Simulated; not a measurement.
# Molecular dynamics of Ba8Cu5Se2O12, charge -1

Input file:

```yaml
accuracy: low
crystal:
  lattice:
    - [8.017435, 0.0, 0.0]
    - [0.0, 8.017435, 0.0]
    - [0.0, 0.0, 8.017435]
  atoms:
    - { symbol: Ba, position: [0.25059913, 0.77399181, 0.25743478] }
    - { symbol: Ba, position: [0.75986491, 0.24968917, 0.27223457] }
    - { symbol: Ba, position: [0.24485189, 0.23525243, 0.74524924] }
    - { symbol: Ba, position: [0.22062359, 0.2408604, 0.27804792] }
    - { symbol: Cu, position: [0.02463895, 0.46857567, -0.00774507] }
    - { symbol: Cu, position: [0.51104597, 0.00852813, 0.00174257] }
    - { symbol: Se, position: [-0.01879347, -0.02161785, 0.00807603] }
    - { symbol: O, position: [0.4876018, 0.03133273, 0.23253873] }
    - { symbol: O, position: [-0.0096626, 0.51799499, 0.24449413] }
    - { symbol: O, position: [0.25291837, 0.48296102, 0.07237664] }
    - { symbol: O, position: [0.27020568, 0.0023309, 0.54904778] }
    - { symbol: O, position: [0.48495321, 0.23659319, -0.00178798] }
    - { symbol: O, position: [0.00214414, 0.27471131, 0.50361861] }
    - { symbol: Ba, position: [0.77345886, 0.25759742, 0.72007507] }
    - { symbol: Ba, position: [0.23768412, 0.75513759, 0.72230412] }
    - { symbol: Ba, position: [0.74186833, 0.75151978, 0.24927658] }
    - { symbol: Ba, position: [0.76357381, 0.75200672, 0.72705007] }
    - { symbol: Cu, position: [0.51262849, -0.00566198, 0.51509445] }
    - { symbol: Cu, position: [0.00140619, 0.52504972, 0.49446352] }
    - { symbol: Cu, position: [0.49936792, 0.4896922, 0.03546685] }
    - { symbol: Se, position: [0.48399852, 0.50831883, 0.4902066] }
    - { symbol: O, position: [0.0432478, 0.50104097, 0.75836752] }
    - { symbol: O, position: [0.56738697, -0.02446224, 0.75929032] }
    - { symbol: O, position: [0.74189794, -0.02036492, 0.45167602] }
    - { symbol: O, position: [0.75808202, 0.47118044, -0.01322604] }
    - { symbol: O, position: [-0.0298021, 0.7723479, 0.4996013] }
    - { symbol: O, position: [0.47196973, 0.73704368, 0.04063774] }
total_charge: -1
basis:
  ecutwfc: 420.0
kpoints:
  mp_grid: { grid: [1, 1, 1] }
hamiltonian:
  xc: pbe
scf:
  occupations: { method: fermi_dirac, width: 0.05 }
  lower_state_search: "off"
md:
  timestep: 1.5
  n_steps: 400
  ensemble: nve
  temperature: 1170.0
  initial_velocities: maxwell_boltzmann
  seed: 422149
```

Launched with:

```bash
$ dft run input.yaml --threads 2 --pin off --max-ram 5120MiB --backend cpu --events-out ev --progress --plain --runs-dir out
```

It goes on from the last frame of an earlier run, with new velocities.

Output, in part (step lines):

```
md step     0: t =     0.00 fs  T =  1170.0 K  F+E_penalty+E_count = -98474.97267260 eV  E_kin = 3.932089 eV  conserved = -98471.04058343 eV  (13 SCF iters)
md step     1: t =     1.50 fs  T =  1161.9 K  F+E_penalty+E_count = -98474.94559360 eV  E_kin = 3.905021 eV  conserved = -98471.04057307 eV  (10 SCF iters)
md step     2: t =     3.00 fs  T =  1154.4 K  F+E_penalty+E_count = -98474.92016741 eV  E_kin = 3.879592 eV  conserved = -98471.04057545 eV  (10 SCF iters)
md step     3: t =     4.50 fs  T =  1147.2 K  F+E_penalty+E_count = -98474.89614359 eV  E_kin = 3.855545 eV  conserved = -98471.04059904 eV  (10 SCF iters)
md step     4: t =     6.00 fs  T =  1140.3 K  F+E_penalty+E_count = -98474.87299634 eV  E_kin = 3.832344 eV  conserved = -98471.04065275 eV  (10 SCF iters)
md step     5: t =     7.50 fs  T =  1133.4 K  F+E_penalty+E_count = -98474.84982095 eV  E_kin = 3.809074 eV  conserved = -98471.04074665 eV  (5 SCF iters)
md step     6: t =     9.00 fs  T =  1126.1 K  F+E_penalty+E_count = -98474.82528400 eV  E_kin = 3.784407 eV  conserved = -98471.04087697 eV  (4 SCF iters)
md step     7: t =    10.50 fs  T =  1117.8 K  F+E_penalty+E_count = -98474.79768548 eV  E_kin = 3.756658 eV  conserved = -98471.04102762 eV  (4 SCF iters)
[... lines left out ...]
md step   400: t =   600.00 fs  T =  1037.5 K  F+E_penalty+E_count = -98474.52751348 eV  E_kin = 3.486737 eV  conserved = -98471.04077609 eV  (14 SCF iters)
```

The steps, from the saved trajectory:

| time (fs) | T (K) | potential energy less start (eV) | conserved less start (meV/atom) |
| --- | --- | --- | --- |
| 0 | 1170 | 0.000 | 0.00 |
| 19.5 | 1032 | 0.463 | 0.00 |
| 39 | 1250 | -0.273 | -0.08 |
| 58.5 | 954 | 0.728 | 0.06 |
| 78 | 1146 | 0.079 | -0.07 |
| 97.5 | 887 | 0.951 | 0.01 |
| 117 | 781 | 1.309 | 0.02 |
| 136.5 | 850 | 1.075 | -0.01 |
| 156 | 973 | 0.664 | 0.04 |
| 175.5 | 990 | 0.607 | 0.04 |
| 195 | 1124 | 0.155 | 0.02 |
| 214.5 | 1249 | -0.267 | -0.06 |
| 234 | 1018 | 0.509 | -0.03 |
| 253.5 | 893 | 0.932 | 0.02 |
| 273 | 1089 | 0.272 | -0.04 |
| 292.5 | 944 | 0.762 | 0.06 |
| 312 | 1121 | 0.164 | -0.03 |
| 331.5 | 1036 | 0.452 | 0.05 |
| 351 | 1219 | -0.167 | -0.04 |
| 370.5 | 1045 | 0.419 | -0.02 |
| 390 | 865 | 1.026 | 0.02 |
| 409.5 | 1029 | 0.473 | -0.08 |
| 429 | 803 | 1.233 | 0.05 |
| 448.5 | 963 | 0.696 | -0.02 |
| 468 | 948 | 0.748 | 0.01 |
| 487.5 | 1084 | 0.288 | -0.04 |
| 507 | 1008 | 0.544 | 0.01 |
| 526.5 | 1030 | 0.471 | -0.01 |
| 546 | 1087 | 0.277 | -0.04 |
| 565.5 | 1002 | 0.566 | 0.01 |
| 585 | 1193 | -0.081 | -0.09 |

All steps were run. The conserved energy stayed within 0.096 meV per atom of its start (net change -0.0071 meV per atom), so the integration is sound. A run of 0.6 ps of so small a system gives no equilibrium averages. Limits of this set-up: coarse k mesh, no spin, though dangling bonds at a vacancy may carry it, a small cell, in which the defect meets its images, low accuracy level, charged cell in a uniform background, uncorrected.

Mean squared displacements from the first frame to the last, about the centre of mass: Ba 0.05 Å², Cu 0.08 Å², Se 0.21 Å², O 0.30 Å².

Last frame:

```xyz
27
Lattice="8.0174 0.0000 0.0000 0.0000 8.0174 0.0000 0.0000 0.0000 8.0174" Properties=species:S:1:pos:R:3
Ba 1.821 6.057 2.110
Ba 6.054 1.887 2.093
Ba 2.165 1.893 5.892
Ba 1.864 2.126 2.091
Cu 0.065 3.902 0.085
Cu 3.812 -0.125 -0.033
Se 0.232 -0.129 0.016
O 3.895 -0.345 1.984
O 0.025 4.250 1.864
O 2.136 3.626 0.408
O 2.219 0.110 3.931
O 4.307 1.869 0.079
O 0.216 2.276 4.202
Ba 5.905 2.026 5.775
Ba 1.794 6.057 5.922
Ba 6.125 6.119 2.188
Ba 5.966 6.116 5.862
Cu 3.951 -0.072 3.987
Cu 0.173 4.048 4.276
Cu 4.089 4.002 0.116
Se 4.359 3.948 3.756
O 0.203 3.971 6.205
O 3.966 0.368 5.929
O 5.798 -0.083 4.141
O 5.944 4.552 0.061
O -0.273 5.900 4.446
O 3.725 5.782 -0.477
```

Run time: 13 min on 2 threads of Intel(R) Xeon(R) Platinum 8488C (Sapphire Rapids) (shared host), peak memory 0.78 GiB.
